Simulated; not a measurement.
# Au (Gold): a relaxation

Aim: for Au (Gold), find the bulk's equilibrium cell.

The COD entry's cell or inner coordinates are ideal or old and differ from later refinements, so a difference from it is no clean test against experiment.

Computed with an electronic-structure code (DFT PBE+D3(BJ), scalar-relativistic, plane waves, PAW, unless a step's input says otherwise).

1 further run of the same task is left out (set aside as unsound or not needed).

**The experiment to reproduce.**

From “Mechanisms for carbon adsorption on Au(110)-(2*1): A work function analysis”, 2018, arxiv:1805.06931, for a bulk crystal of Au at 298 K: lattice constant a 4.078 Å.

The results are compared with them further down.

### Step 1. Starting point

Symmetry: Fm-3m, No. 225, cubic system. Conventional cell: a = 4.070 Å, b = 4.070 Å, c = 4.070 Å, α = 90.00°, β = 90.00°, γ = 90.00°. Au (site symmetry m-3m) is surrounded by 12 Au at 2.88 Å.

Structure file:

```cif
data_structure
_symmetry_space_group_name_H-M 'P 1'
_symmetry_Int_Tables_number 1
_cell_length_a 2.8779
_cell_length_b 2.8779
_cell_length_c 2.8779
_cell_angle_alpha 60.000
_cell_angle_beta 60.000
_cell_angle_gamma 60.000
_cell_volume 16.85
loop_
_atom_site_label
_atom_site_type_symbol
_atom_site_fract_x
_atom_site_fract_y
_atom_site_fract_z
_atom_site_occupancy
Au1 Au 0.00000 0.00000 0.00000 1
```

Source of the structure: the Crystallography Open Database.

### Step 2. Quick check of gap, pressure and forces

input.yaml reads:

```yaml
crystal:
  lattice:
    - [0.0, 2.035, 2.035]
    - [2.035, 0.0, 2.035]
    - [2.035, 2.035, 0.0]
  atoms:
    - { symbol: Au, position: [0.0, 0.0, 0.0] }
basis:
  ecutwfc: 420
kpoints:
  mp_grid: { grid: [8, 8, 8] }
hamiltonian:
  xc: pbe
  dispersion: d3bj
scf:
  occupations: { method: gaussian, width: 0.1 }
output:
  forces: true
  stress: true
  eigenvalues: true
```

The run is started by

```sh
$ dft run input.yaml --threads 2 --pin off --max-ram 5120MiB --backend cpu --events-out ev --progress --plain --runs-dir out
```

Standard output:

```text
[... 29 lines left out ...]
SCF 1 converged in 6 iterations: F = -13149.927068 eV  dr2 = 3.91e-11
SCF converged after 6 iterations
Free energy (F): -13149.927068 eV
Harris-Foulkes:  -13149.927068 eV  (|F-HF|=8.55e-11)
Internal energy: -13149.923934 eV  (E = F + TS)
E sigma→0 (E₀):  -13149.925501 eV
Entropy (-TS):   -0.003135 eV (-3.135 meV/atom)
Fermi energy:    20.916180 eV
--- Per-component energies (eV) ---
  E_band       = -201.474559
  E_kinetic    = 605.626283
  E_local      = -1688.091507  (includes V_loc(G=0)·N_el)
  E_nonlocal   = 74.264874
  E_hartree    = 722.029378
  E_xc         = -228.382399
  E_vxc        = -275.755483  (∫ρ·V_xc dr)
  E_paw        = -9706.767483  (= ΣΔE_a)
  E_vpaw       = -361.578770  (= ΣTr[D̂ρ^β])
  E_aug_tail   = 0.001496  (compensation charges beyond the density's cutoff)
  E_ewald      = -2927.931232
  E_disp       = -0.673344  (pairwise vdW)
  E_smearing   = -0.003135  (= −TS)
  E_closure    = -0.000000  (closes the sum)
  Σ components = -13149.927068   (vs F -13149.927068, Δ=0.00e0)
--- Forces (eV/Å), atoms counted from 1 ---
  atom   1  Au     0.00000000     0.00000000    -0.00000000
  max |Σ_I F_I| component: 6.16e-32 eV/Å
--- Stress (GPa, compression-positive) ---
        5.180156      -0.000000       0.000000
        0.000000       5.180156      -0.000000
       -0.000000       0.000000       5.180156
  P = ⅓ Tr σ = 5.1802 GPa (51.802 kbar)
--- Band table (eV; the first three rows and the last of 29) ---
  k-point 0: bands = ["-84.5189", "-35.8686", "-35.8686", "-35.8686", "10.9679", "16.2079", "16.2079", "16.2079", "17.7596", "17.7596", "35.4085", "39.4693", "39.4693", "39.4693"]
  k-point 1: bands = ["-84.5171", "-35.9025", "-35.8737", "-35.8737", "11.5062", "16.0515", "16.3757", "16.3757", "17.6992", "17.6992", "35.8952", "36.9262", "40.1024", "40.1024"]
  k-point 2: bands = ["-84.5126", "-35.9839", "-35.8860", "-35.8860", "12.7868", "16.0673", "16.4925", "16.4925", "17.9270", "17.9270", "32.2029", "36.5030", "41.0095", "41.0095"]
  k-point 28: bands = ["-84.5021", "-36.0221", "-36.0221", "-35.9582", "14.9015", "15.7264", "15.7264", "17.5995", "19.3224", "25.7535", "27.2991", "27.2991", "30.4553", "43.5596"]
```

It took 0.68 s on 2 threads of Arm Neoverse N1, shared host; peak memory 0.25 GiB.

Read-out: pressure 5.2 GPa, largest force 0.00 eV/Å, gap on this mesh none (metal). The gap decides the next run's mesh: 18×18×18 points.

### Step 3. Relaxing cell and atoms

Changes to input.yaml since step 2:

```diff
@@ -10,3 +10,3 @@
 kpoints:
-  mp_grid: { grid: [8, 8, 8] }
+  mp_grid: { grid: [18, 18, 18] }
 hamiltonian:
@@ -20 +20,6 @@
   eigenvalues: true
+relax:
+  adjacent_minimum: "off"
+  f_tol: 0.005
+  max_steps: 80
+  cell: { stress_tol: 0.05 }
```

The run is started by

```sh
$ dft run input.yaml --threads 2 --pin off --max-ram 5120MiB --backend cpu --events-out ev --progress --plain --runs-dir out
```

Standard output:

```text
Warning: RAYON_NUM_THREADS=2 ignored (pool sized by the plan → 2); use --threads N
Engine: dft, aarch64-unknown-linux-gnu
Pseudopotentials: kind: paw
Pseudopotential: Au, paw, valence charge 19, recommended cutoff 420 eV (normal), Au.paw
Functional definition: PBE
  parameter kappa = 0.804
  parameter beta = 0.06672455060314922
  exchange = pbe_x(kappa = kappa, mu = beta*pi^2/3)
  correlation = pbe_c(beta = beta)
Crystal: 1 atoms, lattice volume = 16.855 Å³
Basis set: ecut = 420 eV, 331 PW (Γ), exchange–correlation on 40×40×40 points (8 copies of the dense FFT grid, shifted against one another)
Bands: 14, of which v1, the nominal top of the filled ones, is band 10 counted from 1 (9 counted from 0)
Symmetry: 48 space group operations
Space group: Fm-3m (ITA 225), of the structure as read, at distance tolerance 2.6e-5 Å
k-points: 195 of 5832
Non-local potential: Au, projectors of the file, l = 0: 3, l = 1: 2, l = 2: 2, l = 3: 1
PAW form: soft (Blöchl's): semilocal exchange-correlation on the pseudo side does not see the compensation charge
PAW one-centre angular grid: Au, 590 points (default); XC on 64 Gauss nodes
Initial density: superposition of atomic densities (neutral atoms: chi_scale 0, normalization atom), corrected by the library's trained network
Initial wavefunctions: pseudopotential atomic-orbital guess
Functional: x = pbe(κ = 0.804, μ = 0.2195149727645171), c = pbe(β = 0.06672455060314922)
SCF iter   1: F=—  HF=-13149.966955 eV  |F-HF|=—  |Δ(HF+E_count)|=         —  Δρ=1.58e-3  dr2=9.39e-5  ethr=1.77e-3  ⟨swp⟩=4.7  Hψ=13728  notcnv=0
preconditioner: auto → none  [metal: Δε(μ)=0.010 eV  Ē_g=16.167 eV  σ=0.100 eV  W_gap=0.06  n_scr=8 (ndim 8)  ℏωp=30.0 eV  f_vac=0.000  D(μ)=0.28/eV (n_scr^D=0)  sad-step TF]
SCF iter   2: F=—  HF=-13149.967305 eV  |F-HF|=—  |Δ(HF+E_count)|=   3.50e-4  Δρ=8.82e-4  dr2=2.70e-5  ethr=4.94e-7  ⟨swp⟩=2.7  Hψ=6109  notcnv=0
SCF iter   3: F=—  HF=-13149.967401 eV  |F-HF|=—  |Δ(HF+E_count)|=   9.61e-5  Δρ=1.88e-4  dr2=5.88e-6  ethr=1.42e-7  ⟨swp⟩=2.0  Hψ=3694  notcnv=0
iter 4 did not close the SCF: its close was put off for the readings that it lacked (scf_convergence_deferred on its scf_iter line)
SCF iter   4: F=-13149.967400 eV  HF=-13149.967400 eV  |F-HF|=2.07e-7  |Δ(HF+E_count)|=   1.46e-6  Δρ=4.73e-5  dr2=9.84e-8  ethr=3.09e-8  ⟨swp⟩=2.1  Hψ=3687  notcnv=0
iter 5 did not close the SCF: its close was put off for the readings that it lacked (scf_convergence_deferred on its scf_iter line)
SCF iter   5: F=-13149.967400 eV  HF=-13149.967400 eV  |F-HF|=3.36e-8  |Δ(HF+E_count)|=   2.42e-7  Δρ=1.62e-5  dr2=4.87e-8  ethr=5.18e-10  ⟨swp⟩=2.0  Hψ=4518  notcnv=0
SCF iter   6: F=-13149.967400 eV  HF=-13149.967400 eV  |F-HF|=4.02e-9  |Δ(HF+E_count)|=   1.20e-8  Δρ=5.64e-6  dr2=5.87e-9  ethr=2.56e-10  ⟨swp⟩=3.2  Hψ=9081  notcnv=0
SCF 1 converged in 6 iterations: F = -13149.967400 eV  dr2 = 5.87e-9
relax step   1: F+E_penalty+E_count = -13149.96740007 eV  Δ(F+E_penalty+E_count) = +0.000e0 eV  max|allowed force component| = 0.000e0 eV/Å  Δτ_max = 0.0000 Å  P = +4.280 GPa  Ω = 16.855 Å³  (6 SCF iters, dr2 threshold 1.00e-7 eV, accepted)
Crystal: 1 atoms, lattice volume = 18.019 Å³
Basis set: ecut = 420 eV, 339 PW (Γ), exchange–correlation on 40×40×40 points (8 copies of the dense FFT grid, shifted against one another)
Initial density: handed on by an earlier stage of this run
Initial wavefunctions: those handed on with the density
iter 1 solved again at ethr=1.79e-5 eV; its pass at ethr=3.10e-3 eV (dr2=3.40e-3 eV) is discarded
SCF iter   1: F=—  HF=-13149.958296 eV  |F-HF|=—  |Δ(HF+E_count)|=         —  Δρ=4.27e-3  dr2=3.50e-3  ethr=1.79e-5  ⟨swp⟩=1.0  Hψ=19854  notcnv=0
preconditioner: auto → none  [metal: Δε(μ)=0.048 eV  Ē_g=15.501 eV  σ=0.100 eV  W_gap=0.26  n_scr=8 (ndim 8)  ℏωp=29.0 eV  f_vac=0.000  D(μ)=0.25/eV (n_scr^D=0)]
SCF iter   2: F=—  HF=-13149.957441 eV  |F-HF|=—  |Δ(HF+E_count)|=   8.55e-4  Δρ=1.97e-3  dr2=2.96e-4  ethr=1.79e-5  ⟨swp⟩=2.0  Hψ=3691  notcnv=0
SCF iter   3: F=—  HF=-13149.957365 eV  |F-HF|=—  |Δ(HF+E_count)|=   7.63e-5  Δρ=7.85e-4  dr2=5.44e-5  ethr=1.56e-6  ⟨swp⟩=2.8  Hψ=4612  notcnv=0
SCF iter   4: F=—  HF=-13149.957359 eV  |F-HF|=—  |Δ(HF+E_count)|=   6.09e-6  Δρ=2.18e-4  dr2=3.84e-6  ethr=2.87e-7  ⟨swp⟩=1.0  Hψ=2730  notcnv=0
SCF iter   5: F=-13149.957359 eV  HF=-13149.957359 eV  |F-HF|=7.20e-9  |Δ(HF+E_count)|=   3.06e-7  Δρ=2.92e-5  dr2=5.90e-8  ethr=5.26e-10  ⟨swp⟩=2.5  Hψ=9897  notcnv=0
SCF 2 converged in 5 iterations: F = -13149.957359 eV  dr2 = 5.90e-8
relax step   2: F+E_penalty+E_count = -13149.95735938 eV  Δ(F+E_penalty+E_count) = +1.004e-2 eV  max|allowed force component| = 0.000e0 eV/Å  Δτ_max = 0.0000 Å  P = -6.136 GPa  Ω = 18.019 Å³  energy of the carried Pulay correction = -4.228e-4 eV  (5 SCF iters, dr2 threshold 1.00e-7 eV, rejected (line search))
Crystal: 1 atoms, lattice volume = 17.314 Å³
iter 1 solved again at ethr=8.04e-6 eV; its pass at ethr=3.10e-3 eV (dr2=1.53e-3 eV) is discarded
SCF iter   1: F=—  HF=-13149.972915 eV  |F-HF|=—  |Δ(HF+E_count)|=         —  Δρ=2.57e-3  dr2=1.19e-3  ethr=8.04e-6  ⟨swp⟩=1.2  Hψ=18441  notcnv=0
preconditioner: auto → none  [metal: Δε(μ)=0.008 eV  Ē_g=15.864 eV  σ=0.100 eV  W_gap=0.04  n_scr=8 (ndim 8)  ℏωp=29.6 eV  f_vac=0.000  D(μ)=0.27/eV (n_scr^D=0)]
SCF iter   2: F=—  HF=-13149.972613 eV  |F-HF|=—  |Δ(HF+E_count)|=   3.02e-4  Δρ=1.13e-3  dr2=9.06e-5  ethr=6.28e-6  ⟨swp⟩=2.0  Hψ=3684  notcnv=0
SCF iter   3: F=—  HF=-13149.972582 eV  |F-HF|=—  |Δ(HF+E_count)|=   3.16e-5  Δρ=4.53e-4  dr2=1.65e-5  ethr=4.77e-7  ⟨swp⟩=2.9  Hψ=4672  notcnv=0
SCF iter   4: F=—  HF=-13149.972579 eV  |F-HF|=—  |Δ(HF+E_count)|=   2.75e-6  Δρ=1.14e-4  dr2=9.51e-7  ethr=8.67e-8  ⟨swp⟩=1.0  Hψ=2730  notcnv=0
SCF iter   5: F=—  HF=-13149.972586 eV  |F-HF|=—  |Δ(HF+E_count)|=   7.11e-6  Δρ=1.37e-5  dr2=1.15e-8  ethr=5.00e-9  ⟨swp⟩=2.7  Hψ=4055  notcnv=0
SCF iter   6: F=—  HF=-13149.972586 eV  |F-HF|=—  |Δ(HF+E_count)|=   2.46e-9  Δρ=9.18e-7  dr2=6.60e-11  ethr=6.04e-11  ⟨swp⟩=2.1  Hψ=4500  notcnv=0
SCF iter   7: F=-13149.972586 eV  HF=-13149.972586 eV  |F-HF|=9.09e-12  |Δ(HF+E_count)|=  9.09e-12  Δρ=6.11e-8  dr2=2.38e-13  ethr=1.00e-12  ⟨swp⟩=5.0  Hψ=9997  notcnv=0
SCF 3 converged in 7 iterations: F = -13149.972586 eV  dr2 = 2.38e-13
relax step   3: F+E_penalty+E_count = -13149.97258592 eV  Δ(F+E_penalty+E_count) = -5.186e-3 eV  max|allowed force component| = 0.000e0 eV/Å  Δτ_max = 0.0000 Å  P = -0.407 GPa  Ω = 17.314 Å³  energy of the carried Pulay correction = -1.704e-4 eV  (7 SCF iters, accepted)
Crystal: 1 atoms, lattice volume = 17.271 Å³
iter 1 solved again at ethr=1.46e-8 eV; its pass at ethr=3.10e-3 eV (dr2=2.78e-6 eV) is discarded
SCF iter   1: F=—  HF=-13149.972659 eV  |F-HF|=—  |Δ(HF+E_count)|=         —  Δρ=1.61e-4  dr2=4.58e-6  ethr=1.46e-8  ⟨swp⟩=2.0  Hψ=17759  notcnv=0
preconditioner: auto → none  [metal: Δε(μ)=0.009 eV  Ē_g=15.906 eV  σ=0.100 eV  W_gap=0.05  n_scr=8 (ndim 8)  ℏωp=29.6 eV  f_vac=0.000  D(μ)=0.27/eV (n_scr^D=0)]
SCF iter   2: F=—  HF=-13149.972657 eV  |F-HF|=—  |Δ(HF+E_count)|=   1.52e-6  Δρ=7.25e-5  dr2=3.67e-7  ethr=1.46e-8  ⟨swp⟩=2.0  Hψ=3789  notcnv=0
SCF iter   3: F=-13149.972657 eV  HF=-13149.972657 eV  |F-HF|=8.98e-9  |Δ(HF+E_count)|=   9.40e-8  Δρ=2.90e-5  dr2=6.90e-8  ethr=5.26e-10  ⟨swp⟩=4.9  Hψ=11228  notcnv=0
SCF 4 converged in 3 iterations: F = -13149.972657 eV  dr2 = 6.90e-8
relax step   4: F+E_penalty+E_count = -13149.97265706 eV  Δ(F+E_penalty+E_count) = -7.114e-5 eV  max|allowed force component| = 0.000e0 eV/Å  Δτ_max = 0.0000 Å  P = +0.003 GPa  Ω = 17.271 Å³  energy of the carried Pulay correction = -1.544e-4 eV  (3 SCF iters, dr2 threshold 1.00e-7 eV, accepted)
Initial wavefunctions: pseudopotential atomic-orbital guess (no wavefunctions were taken with the density)
iter 1 solved again at ethr=2.03e-9 eV; its pass at ethr=3.10e-3 eV (dr2=3.86e-7 eV) is discarded
SCF iter   1: F=—  HF=-13149.972751 eV  |F-HF|=—  |Δ(HF+E_count)|=         —  Δρ=3.07e-4  dr2=4.54e-7  ethr=2.03e-9  ⟨swp⟩=4.1  Hψ=22882  notcnv=0
preconditioner: auto → none  [metal: Δε(μ)=0.009 eV  Ē_g=15.907 eV  σ=0.100 eV  W_gap=0.05  n_scr=8 (ndim 8)  ℏωp=29.6 eV  f_vac=0.000  D(μ)=0.27/eV (n_scr^D=0)]
SCF iter   2: F=—  HF=-13149.972792 eV  |F-HF|=—  |Δ(HF+E_count)|=   4.10e-5  Δρ=1.54e-4  dr2=1.09e-7  ethr=2.03e-9  ⟨swp⟩=1.0  Hψ=2770  notcnv=0
SCF iter   3: F=—  HF=-13149.972805 eV  |F-HF|=—  |Δ(HF+E_count)|=   1.33e-5  Δρ=1.90e-5  dr2=2.37e-8  ethr=5.74e-10  ⟨swp⟩=2.0  Hψ=3605  notcnv=0
SCF iter   4: F=—  HF=-13149.972805 eV  |F-HF|=—  |Δ(HF+E_count)|=   1.28e-7  Δρ=9.65e-7  dr2=4.92e-11  ethr=1.25e-10  ⟨swp⟩=2.0  Hψ=3717  notcnv=0
SCF iter   5: F=-13149.972805 eV  HF=-13149.972805 eV  |F-HF|=1.82e-12  |Δ(HF+E_count)|=  9.64e-11  Δρ=1.59e-7  dr2=2.45e-12  ethr=1.00e-12  ⟨swp⟩=5.1  Hψ=10314  notcnv=0
SCF 5 converged in 5 iterations: F = -13149.972805 eV  dr2 = 2.45e-12
relax step   5: F+E_penalty+E_count = -13149.97280502 eV  Δ(F+E_penalty+E_count) = -1.480e-4 eV  max|allowed force component| = 0.000e0 eV/Å  Δτ_max = 0.0000 Å  P = -0.003 GPa  Ω = 17.271 Å³  stress off target by 3.36e-3 GPa  SCF on the basis re-selected at this cell (its energy is not comparable with the rows above)  (5 SCF iters)
basis re-selected at this cell: Δ(F+E_penalty+E_count) = -1.480e-4 eV, ΔP = -0.007 GPa vs the last step (what re-selecting the basis moved, of the pressure what is left beyond the Pulay correction that the steps carried, after the strain that the cell walked since its last selection, with what the two solves' SCF thresholds leave and, on support functions, any second-order correction that the steps lacked; it is no measure of the basis error at this ecutwfc). This SCF's stress stands 3.36e-3 GPa from its target on what of the cell is left free (relax.cell.stress_tol is 5.00e-2 GPa) and its largest allowed force component is 0.00e0 eV/Å (relax.f_tol is 5.00e-3 eV/Å): within both
SCF converged after 5 iterations
Free energy (F): -13149.972805 eV
Harris-Foulkes:  -13149.972805 eV  (|F-HF|=1.82e-12)
Internal energy: -13149.971460 eV  (E = F + TS)
E sigma→0 (E₀):  -13149.972132 eV
Entropy (-TS):   -0.001345 eV (-1.345 meV/atom)
Fermi energy:    20.256010 eV
--- Per-component energies (eV) ---
  E_band       = -212.522961
  E_kinetic    = 604.924784
  E_local      = -1724.096840  (includes V_loc(G=0)·N_el)
  E_nonlocal   = 74.284983
  E_hartree    = 734.623446
  E_xc         = -228.084550
  E_vxc        = -275.345699  (∫ρ·V_xc dr)
  E_paw        = -9706.733573  (= ΣΔE_a)
  E_vpaw       = -361.538626  (= ΣTr[D̂ρ^β])
  E_aug_tail   = 0.001468  (compensation charges beyond the density's cutoff)
  E_ewald      = -2904.234665
  E_disp       = -0.656514  (pairwise vdW)
  E_smearing   = -0.001345  (= −TS)
  E_closure    = 0.000000  (closes the sum)
  Σ components = -13149.972805   (vs F -13149.972805, Δ=0.00e0)
--- Forces (eV/Å), atoms counted from 1 ---
  atom   1  Au    -0.00000000     0.00000000     0.00000000
  max |Σ_I F_I| component: 6.57e-32 eV/Å
--- Stress (GPa, compression-positive) ---
       -0.003358      -0.000000      -0.000000
       -0.000000      -0.003358       0.000000
       -0.000000      -0.000000      -0.003358
  P = ⅓ Tr σ = -0.0034 GPa (-0.034 kbar)
--- Band table (eV; the first three rows and the last of 195) ---
  k-point 0: bands = ["-85.1187", "-36.4747", "-36.4747", "-36.4747", "10.5494", "15.6581", "15.6581", "15.6581", "17.1433", "17.1433", "34.7664", "38.6891", "38.6891", "38.6891"]
  k-point 1: bands = ["-85.1183", "-36.4811", "-36.4757", "-36.4757", "10.6564", "15.6233", "15.6949", "15.6949", "17.1266", "17.1266", "34.8903", "37.9826", "38.8136", "38.8136"]
  k-point 2: bands = ["-85.1174", "-36.4993", "-36.4784", "-36.4784", "10.9688", "15.5352", "15.7910", "15.7910", "17.0926", "17.0926", "35.1645", "36.5229", "39.1649", "39.1649"]
  k-point 194: bands = ["-85.1040", "-36.6242", "-36.6038", "-36.5560", "14.3645", "14.8795", "15.5604", "17.0542", "18.6396", "24.9659", "25.8477", "27.2052", "29.6343", "42.0688"]
--- Relaxed structure (4 steps of the walk, 3 accepted, 1 SCFs on fresh bases) ---
  F+E_penalty+E_count = -13149.97280502 eV   max|allowed force component| = 0.000e0 eV/Å   (the final SCF, on the basis selected at the relaxed cell)
  cell:  # Å, volume = 17.2707 Å³
    - [-5.73229351761894e-35, 2.051604207141909, 2.051604207141909]
    - [2.051604207141909, -4.1399897961162656e-35, 2.051604207141909]
    - [2.051604207141909, 2.051604207141909, -3.821529024671693e-35]
  atoms:
    - { symbol: Au, position: [0.0, 0.0, 0.0] }
```

Wall time 11 s (2 threads of Arm Neoverse N1, shared host); peak memory 0.32 GiB.

Step by step:

```csv
step,energy from step 1 (eV/cell),largest force component (eV/Å),pressure (GPa),volume (Å³)
1,0.0000,0.0000,4.28,16.85
2,0.0100,0.0000,-6.14,18.02
3,-0.0052,0.0000,-0.41,17.31
4,-0.0053,0.0000,0.00,17.27
5,-0.0054,0.0000,0.00,17.27
```

Step 1 is the start. Step 5 repeats the geometry before it on a plane-wave basis chosen anew for that cell, so its energy need not be comparable with the rows above. Step 2 was tried and not accepted.

Lengths and angles in the start's conventional setting:

|  | before | after | change |
| --- | --- | --- | --- |
| a (Å) | 4.070 | 4.103 | +0.8 % |
| b (Å) | 4.070 | 4.103 | +0.8 % |
| c (Å) | 4.070 | 4.103 | +0.8 % |
| volume (Å³/atom) | 16.85 | 17.27 | +2.5 % |
| shortest distance (Å) | 2.878 | 2.901 | +0.8 % |
| space group (0.01 Å) | Fm-3m | Fm-3m | same |

Forces and stress were held to the start's 48 operations: a distortion of lower symmetry was not tested.

### Step 4. Results

| quantity | value |
| --- | --- |
| bulk: relaxed cell (conventional) | a = 4.103 Å, b = 4.103 Å, c = 4.103 Å, α = 90.00°, β = 90.00°, γ = 90.00° |
| bulk: space group (0.01 Å) | Fm-3m (No. 225) |
| bulk: volume | 17.27 Å³/atom |

The bulk's relaxed volume is 2.5 % larger than at the start. Measured lattice constant a of Au: 4.078 Å (298 K; quoted in “Mechanisms for carbon adsorption on Au(110)-(2*1): A work function analysis”, 2018, arxiv:1805.06931). This calculation gives 4.103 Å (+0.6 %). That is the cell relaxed with PBE+D3(BJ), without thermal expansion or zero-point motion. Spin-orbit coupling is left out for Au.
